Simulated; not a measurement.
# GaAs+ (sextet): correlated methods under varied settings

Aim: run GaAs+ (sextet) at one geometry under a spread of methods and options, and see what each costs and gives.

Method: the settings change from run to run; program: unnamed code, Gaussian basis.

18 further runs of the same task are left out: 2 for a known fault of the program, 10 that didn't finish, 6 set aside as unsound or not needed.

**1. The geometry**

The geometry is a PBE0/def2-TZVP stationary point (not a proven minimum) of the parent state, kept for this charge and spin. No spin-orbit coupling is included. The filled d shell of Ga, As may be among the frozen orbitals whatever the setting's name suggests; the logs give the count.

2 atoms, charge 1, spin multiplicity 6.

Atoms are counted from 1 here; the program's logs count them from 0.

Bond lengths: Ga1–As2 2.704 Å.

Coordinates:

```tsv
atom	x (Å)	y (Å)	z (Å)
Ga1	0.0000	0.0000	0.0000
As2	0.0000	0.0000	2.7035
```

**2. CCSD(T) on UHF/6-31G**

The input, in.yaml:

```yaml
crystal:
  periodic: [false, false, false]
  atoms:
    - {symbol: Ga, position_ang: [0.000000, 0.000000, 0.000000]}
    - {symbol: As, position_ang: [0.000000, 0.000000, 2.703500]}
basis:
  gaussian: {orbitals: 6-31G}
total_charge: 1
magnetization: {spin_polarized: true, initial_magnetization: 5}
correlation: {method: ccsd_t, electrons: outside_noble_gas, diis_vectors: 1}
scf: {lower_state_search: off}
output: {forces: true}
```

On the command line:

```
> dft run in.yaml --threads 1 --pin off --events-out ev --progress --plain --max-ram 2393MiB
```

Output (excerpt; [...] marks lines left out):

```text
Functional definition: HF
  name "HF"
  cite "Fock, Z. Phys. 61, 126 (1930) doi:10.1007/BF01340294"
  parent pbe
[...]
506 factors; integrals over basis functions are off by at most 5.5e-4 eV
[...]
mean field -113101.53042744 eV, -4156.4045802377 hartree, gradient 2.8e-6 eV, S^2 8.751678; 0 other end points of the search recorded, 0 dependent functions left out
28 core orbitals not correlated: weight in the atoms' cores, before any rotation towards them, 0.999 or more for the frozen orbitals, at most 0.001 for the correlated occupied ones
reference -113101.53042744 eV, -4156.4045802377 hartree; 6, 1 occupied and 24, 29 virtual orbitals, 506 factors
second order -0.54680928 eV of doubles, -0.00000000 eV of singles
cycle   1  -0.66851576 eV  change   -1.2e-1 eV  update   3.7e-2
[...]
cycle  14  -0.74036201 eV  change   -6.5e-7 eV  update   9.1e-7
perturbative correction -0.01486804 eV, -0.0005463904 hartree
[...]
Total energy: -113102.28565749 eV, -4156.4323344301 hartree
Atom 0 at     0.000000     0.000000     0.000000 Å, force     0.000000    -0.000000    -0.678122 eV/Å
Atom 1 at     0.000000     0.000000     2.703500 Å, force     0.000000     0.000000     0.678122 eV/Å
Dipole moment:    -0.000000     0.000000    -0.208555 e Å
Checks for a lower state left out: starts, cluster_reference, orbital_swaps, neighbouring_geometries, increment
```

Run time: 11 s. Hardware: 1 thread of Intel Xeon at 2.50GHz, shared host.

From the report: ⟨S²⟩ of the determinant 8.752 (pure sextet: 8.75); correlation -0.7552 eV; T1 0.014; largest double amplitude 0.04.

**3. HF/6-31G**

The input, in.yaml:

```yaml
crystal:
  periodic: [false, false, false]
  atoms:
    - {symbol: Ga, position_ang: [0.000000, 0.000000, 0.000000]}
    - {symbol: As, position_ang: [0.000000, 0.000000, 2.703500]}
basis:
  gaussian: {orbitals: 6-31G}
total_charge: 1
magnetization: {spin_polarized: false, initial_magnetization: 5}
hamiltonian: {xc: hf, pseudopotentials: {relativity: scalar}}
accuracy: high
output: {orbitals: {seedname: orbitals}}
```

Launched as before.

Output:

```text
Functional definition: HF
  name "HF"
  cite "Fock, Z. Phys. 61, 126 (1930) doi:10.1007/BF01340294"
  parent pbe
  exchange = exact_x
  correlation = 0
839 factors; integrals over basis functions are off by at most 3.9e-9 eV
mean field evaluation 1: about -114051.4388 eV, gradient 1.2e1 eV
mean field evaluation 2: about -114051.4907 eV, gradient 1.2e1 eV
mean field evaluation 4: about -114052.3500 eV, gradient 1.2e0 eV
mean field evaluation 8: about -114052.3532 eV, gradient 2.1e-1 eV
mean field evaluation 16: about -114051.5404 eV, gradient 5.6e0 eV
mean field -114052.35365911 eV, -4191.3466895104 hartree, gradient 7.9e-8 eV, S^2 8.750000; 0 other end points of the search recorded, 0 dependent functions left out
reference -114052.35365911 eV, -4191.3466895104 hartree; 34, 29 occupied and 24, 29 virtual orbitals, 839 factors
Total energy: -114052.35365911 eV, -4191.3466895104 hartree
Relativity: scalar
```

It took 6 s on 1 thread of Intel Xeon at 2.50GHz, shared host.

**4. HF/cc-pVDZ**

The input, in.yaml:

```yaml
crystal:
  periodic: [false, false, false]
  atoms:
    - {symbol: Ga, position_ang: [0.000000, 0.000000, 0.000000]}
    - {symbol: As, position_ang: [0.000000, 0.000000, 2.703500]}
basis:
  gaussian: {orbitals: cc-pVDZ}
total_charge: 1
magnetization: {spin_polarized: true, initial_magnetization: 5}
hamiltonian: {xc: hf}
accuracy: high
output: {orbitals: {seedname: orbitals}}
```

Same command.

Output:

```text
Functional definition: HF
  name "HF"
  cite "Fock, Z. Phys. 61, 126 (1930) doi:10.1007/BF01340294"
  parent pbe
  exchange = exact_x
  correlation = 0
1013 factors; integrals over basis functions are off by at most 4.5e-9 eV
mean field evaluation 1: about -113117.1559 eV, gradient 6.9e0 eV
mean field evaluation 2: about -113117.2299 eV, gradient 6.8e0 eV
mean field evaluation 4: about -113117.8529 eV, gradient 9.7e-1 eV
mean field evaluation 8: about -113117.8747 eV, gradient 3.5e-3 eV
mean field evaluation 16: about -113117.7989 eV, gradient 2.0e0 eV
mean field -113117.87474308 eV, -4157.0052227590 hartree, gradient 5.2e-8 eV, S^2 8.753247; 0 other end points of the search recorded, 0 dependent functions left out
reference -113117.87474308 eV, -4157.0052227590 hartree; 34, 29 occupied and 20, 25 virtual orbitals, 1013 factors
Total energy: -113117.87474308 eV, -4157.0052227590 hartree
```

It took 9 s on 1 thread of Intel Xeon at 2.50GHz, shared host.

From the report: ⟨S²⟩ of the determinant 8.753 (pure sextet: 8.75).

**5. MRCISD+Q(5,8)/cc-pVDZ**

The input, in.yaml:

```yaml
crystal:
  periodic: [false, false, false]
  atoms:
    - {symbol: Ga, position_ang: [0.000000, 0.000000, 0.000000]}
    - {symbol: As, position_ang: [0.000000, 0.000000, 2.703500]}
basis:
  gaussian: {orbitals: cc-pVDZ}
total_charge: 1
magnetization: {spin_polarized: false, initial_magnetization: 5}
correlation: {method: fic_mrcisd_q, electrons: outside_noble_gas, active_space: {window: {electrons: 5, orbitals: 8}, states: [{multiplicity: 6, weights: [1, 1, 1]}]}}
accuracy: high
```

Same command.

Output:

```text
Functional definition: HF
  name "HF"
  cite "Fock, Z. Phys. 61, 126 (1930) doi:10.1007/BF01340294"
  parent pbe
  exchange = exact_x
  correlation = 0
1013 factors; integrals over basis functions are off by at most 4.5e-9 eV
mean field evaluation 1: about -113116.9636 eV, gradient 7.5e0 eV
mean field evaluation 2: about -113117.0314 eV, gradient 7.5e0 eV
mean field evaluation 4: about -113117.8141 eV, gradient 7.0e-1 eV
mean field evaluation 8: about -113117.8178 eV, gradient 1.7e-1 eV
mean field evaluation 16: about -113117.8182 eV, gradient 2.2e-7 eV
mean field evaluation 32: about -113117.8182 eV, gradient 1.8e-8 eV
mean field -113117.81817588 eV, -4157.0031439525 hartree, gradient 2.6e-8 eV, S^2 8.750000; 2 other end points of the search recorded, 0 dependent functions left out
reference -113117.81817588 eV, -4157.0031439525 hartree; 34, 29 occupied and 20, 25 virtual orbitals, 1013 factors
state -113117.84255863 eV, -4157.0040400020 hartree
state -113117.79950935 eV, -4157.0024579702 hartree
state -113115.49091400 eV, -4156.9176186561 hartree
contracted CI cycle   1: correlation 0.00000000 eV, 0.0000000000 hartree, residual 9.10e0 eV
contracted CI cycle   2: correlation -2.08066457 eV, -0.0764630127 hartree, residual 1.26e0 eV
contracted CI cycle   3: correlation -2.11864171 eV, -0.0778586470 hartree, residual 2.64e-1 eV
contracted CI cycle   4: correlation -2.12079576 eV, -0.0779378065 hartree, residual 8.53e-2 eV
contracted CI cycle   5: correlation -2.12102172 eV, -0.0779461106 hartree, residual 2.78e-2 eV
contracted CI cycle   6: correlation -2.12104806 eV, -0.0779470784 hartree, residual 1.00e-2 eV
contracted CI cycle   7: correlation -2.12105088 eV, -0.0779471821 hartree, residual 3.23e-3 eV
contracted CI cycle   8: correlation -2.12105120 eV, -0.0779471940 hartree, residual 1.21e-3 eV
contracted CI cycle   9: correlation -2.12105126 eV, -0.0779471961 hartree, residual 5.54e-4 eV
contracted CI cycle  10: correlation -2.12105127 eV, -0.0779471965 hartree, residual 2.05e-4 eV
contracted CI cycle  11: correlation -2.12105127 eV, -0.0779471965 hartree, residual 5.49e-5 eV
contracted CI cycle  12: correlation -2.12105127 eV, -0.0779471965 hartree, residual 1.55e-5 eV
contracted CI cycle  13: correlation -2.12105127 eV, -0.0779471965 hartree, residual 4.35e-6 eV
contracted CI cycle  14: correlation -2.12105127 eV, -0.0779471965 hartree, residual 1.19e-6 eV
state -113117.84255863 eV, -4157.0040400020 hartree; corrected -113120.09171954 eV, -4157.0866951409 hartree
contracted CI cycle   1: correlation 0.00000000 eV, 0.0000000000 hartree, residual 9.14e0 eV
contracted CI cycle   2: correlation -2.11504007 eV, -0.0777262891 hartree, residual 1.25e0 eV
contracted CI cycle   3: correlation -2.15267645 eV, -0.0791094006 hartree, residual 2.65e-1 eV
contracted CI cycle   4: correlation -2.15471173 eV, -0.0791841956 hartree, residual 8.21e-2 eV
contracted CI cycle   5: correlation -2.15490990 eV, -0.0791914780 hartree, residual 2.55e-2 eV
contracted CI cycle   6: correlation -2.15493256 eV, -0.0791923108 hartree, residual 9.39e-3 eV
contracted CI cycle   7: correlation -2.15493513 eV, -0.0791924054 hartree, residual 2.98e-3 eV
contracted CI cycle   8: correlation -2.15493539 eV, -0.0791924148 hartree, residual 9.55e-4 eV
contracted CI cycle   9: correlation -2.15493542 eV, -0.0791924160 hartree, residual 4.29e-4 eV
contracted CI cycle  10: correlation -2.15493543 eV, -0.0791924163 hartree, residual 1.86e-4 eV
contracted CI cycle  11: correlation -2.15493543 eV, -0.0791924163 hartree, residual 5.10e-5 eV
contracted CI cycle  12: correlation -2.15493543 eV, -0.0791924163 hartree, residual 1.31e-5 eV
contracted CI cycle  13: correlation -2.15493543 eV, -0.0791924163 hartree, residual 3.21e-6 eV
contracted CI cycle  14: correlation -2.15493543 eV, -0.0791924163 hartree, residual 8.78e-7 eV
state -113117.79950935 eV, -4157.0024579702 hartree; corrected -113120.08785813 eV, -4157.0865532370 hartree
contracted CI cycle   1: correlation 0.00000000 eV, 0.0000000000 hartree, residual 9.30e0 eV
contracted CI cycle   2: correlation -2.19674640 eV, -0.0807289413 hartree, residual 1.23e0 eV
contracted CI cycle   3: correlation -2.23780757 eV, -0.0822379115 hartree, residual 2.77e-1 eV
contracted CI cycle   4: correlation -2.24070858 eV, -0.0823445214 hartree, residual 1.02e-1 eV
contracted CI cycle   5: correlation -2.24112462 eV, -0.0823598105 hartree, residual 4.20e-2 eV
contracted CI cycle   6: correlation -2.24119206 eV, -0.0823622890 hartree, residual 1.53e-2 eV
contracted CI cycle   7: correlation -2.24120073 eV, -0.0823626077 hartree, residual 6.26e-3 eV
contracted CI cycle   8: correlation -2.24120218 eV, -0.0823626608 hartree, residual 2.70e-3 eV
contracted CI cycle   9: correlation -2.24120240 eV, -0.0823626689 hartree, residual 8.82e-4 eV
contracted CI cycle  10: correlation -2.24120242 eV, -0.0823626697 hartree, residual 2.55e-4 eV
contracted CI cycle  11: correlation -2.24120242 eV, -0.0823626697 hartree, residual 6.89e-5 eV
contracted CI cycle  12: correlation -2.24120242 eV, -0.0823626697 hartree, residual 1.83e-5 eV
contracted CI cycle  13: correlation -2.24120242 eV, -0.0823626697 hartree, residual 4.64e-6 eV
contracted CI cycle  14: correlation -2.24120242 eV, -0.0823626697 hartree, residual 1.45e-6 eV
state -113115.49091400 eV, -4156.9176186561 hartree; corrected -113117.88289495 eV, -4157.0055223345 hartree
Total energy: -113119.35415754 eV, -4157.0595902374 hartree
```

Wall time 45 s (1 thread of Intel Xeon at 2.50GHz, shared host); peak memory 0.25 GiB.

From the report: 31 determinants; active occupations (of the averaged states) 1.00, 1.00, 1.00, 1.00, 0.33, 0.33, 0.33, 0.00.

**6. CCSDT/def2-mTZVP**

The input, in.yaml:

```yaml
crystal:
  periodic: [false, false, false]
  atoms:
    - {symbol: Ga, position_ang: [0.000000, 0.000000, 0.000000]}
    - {symbol: As, position_ang: [0.000000, 0.000000, 2.703500]}
basis:
  gaussian: {orbitals: def2-mTZVP}
total_charge: 1
magnetization: {spin_polarized: true, initial_magnetization: 5}
hamiltonian: {xc: {name: r2SCAN}}
correlation: {method: ccsdt, electrons: outside_noble_gas}
accuracy: high
scf: {lower_state_search: off}
```

Same command.

Output (excerpt; [...] marks lines left out):

```text
Functional definition: r2SCAN
  name "r2SCAN"
  cite "Furness, Kaplan, Ning, Perdew & Sun, J. Phys. Chem. Lett. 11, 8208 (2020) doi:10.1021/acs.jpclett.0c02405"
  cite "Furness, Kaplan, Ning, Perdew & Sun, J. Phys. Chem. Lett. 11, 9248 (2020) doi:10.1021/acs.jpclett.0c03077"
  parent r2scan
[...]
1079 factors; integrals over basis functions are off by at most 4.6e-9 eV
[...]
mean field -113204.57854357 eV, -4160.1915286569 hartree, gradient 3.0e-8 eV, S^2 8.753362; 0 other end points of the search recorded, 0 dependent functions left out
28 core orbitals not correlated: weight in the atoms' cores, before any rotation towards them, 0.999 or more for the frozen orbitals, at most 0.000 for the correlated occupied ones
reference -113118.73934014 eV, -4157.0369961148 hartree; 6, 1 occupied and 38, 43 virtual orbitals, 1079 factors
second order -1.88883116 eV of doubles, -0.17822920 eV of singles
cycle   1  -2.38002373 eV  change   -3.2e-1 eV  update   5.0e-2
[...]
cycle  21  -2.55385316 eV  change  -1.0e-10 eV  update  8.1e-10
Total energy: -113121.29319330 eV, -4157.1308484874 hartree
Checks for a lower state left out: stability, starts, cluster_reference, orbital_swaps, neighbouring_geometries, increment
```

It took 39 s on 1 thread of Intel Xeon at 2.50GHz, shared host; peak memory 0.27 GiB.

From the report: ⟨S²⟩ of the determinant 8.753 (pure sextet: 8.75); correlation -2.5539 eV; T1 0.023; largest double amplitude 0.04. The orbitals are Kohn-Sham ones, so correlation energy and T1 don't compare with those on Hartree-Fock orbitals.

**7. NEVPT2(7,7)/cc-pVDZ**

The input, in.yaml:

```yaml
crystal:
  periodic: [false, false, false]
  atoms:
    - {symbol: Ga, position_ang: [0.000000, 0.000000, 0.000000]}
    - {symbol: As, position_ang: [0.000000, 0.000000, 2.703500]}
basis:
  gaussian: {orbitals: cc-pVDZ}
total_charge: 1
magnetization: {spin_polarized: false, initial_magnetization: 5}
correlation: {method: sc_nevpt2, electrons: outside_noble_gas, active_space: {window: {electrons: 7, orbitals: 7}}}
```

Launched as before.

Output:

```text
Functional definition: HF
  name "HF"
  cite "Fock, Z. Phys. 61, 126 (1930) doi:10.1007/BF01340294"
  parent pbe
  exchange = exact_x
  correlation = 0
650 factors; integrals over basis functions are off by at most 8.0e-4 eV
mean field evaluation 1: about -113117.0257 eV, gradient 7.5e0 eV
mean field evaluation 2: about -113117.0293 eV, gradient 7.5e0 eV
mean field evaluation 4: about -113117.8133 eV, gradient 6.9e-1 eV
mean field evaluation 8: about -113117.8181 eV, gradient 8.3e-4 eV
mean field evaluation 16: about -113117.8181 eV, gradient 1.2e-4 eV
mean field -113117.81811068 eV, -4157.0031415564 hartree, gradient 2.4e-6 eV, S^2 8.750000; 2 other end points of the search recorded, 0 dependent functions left out
reference -113117.81811068 eV, -4157.0031415564 hartree; 34, 29 occupied and 20, 25 virtual orbitals, 650 factors
state -113118.13193796 eV, -4157.0146744965 hartree
state -113118.13193796 eV, -4157.0146744965 hartree; corrected -113119.54663810 eV, -4157.0666637676 hartree
Total energy: -113119.54663810 eV, -4157.0666637676 hartree
```

It took 23 s on 1 thread of Intel Xeon at 2.50GHz, shared host.

From the report: 21 determinants; active occupations 1.98, 1.00, 1.00, 1.00, 1.00, 1.00, 0.02.

**8. The runs in one table**

```tsv
level	correlated	functions	energy (eV)	time
CCSD(T) on UHF/6-31G	outside noble gas	58	-113102.2857	11 s
HF/6-31G (relativity set)		58	-114052.3537	6 s
HF/cc-pVDZ		54	-113117.8747	9 s
MRCISD+Q(5,8)/cc-pVDZ (mean of several states)	outside noble gas	54	-113119.3542	45 s
CCSDT/def2-mTZVP (on r2SCAN orbitals)	outside noble gas	72	-113121.2932	39 s
NEVPT2(7,7)/cc-pVDZ	outside noble gas	54	-113119.5466	23 s
```

**9. Results**

| quantity | value |
| --- | --- |
| runs | 6 |
| quickest | HF/6-31G (relativity set), 6 s |
| slowest | MRCISD+Q(5,8)/cc-pVDZ (mean of several states), 45 s |

In words: Total energies in different bases, with other cores or another treatment of relativity can't be set against each other. MRCISD+Q(5,8)/cc-pVDZ (mean of several states) took 7 times as long as HF/6-31G (relativity set); the jobs differ in more than the method.
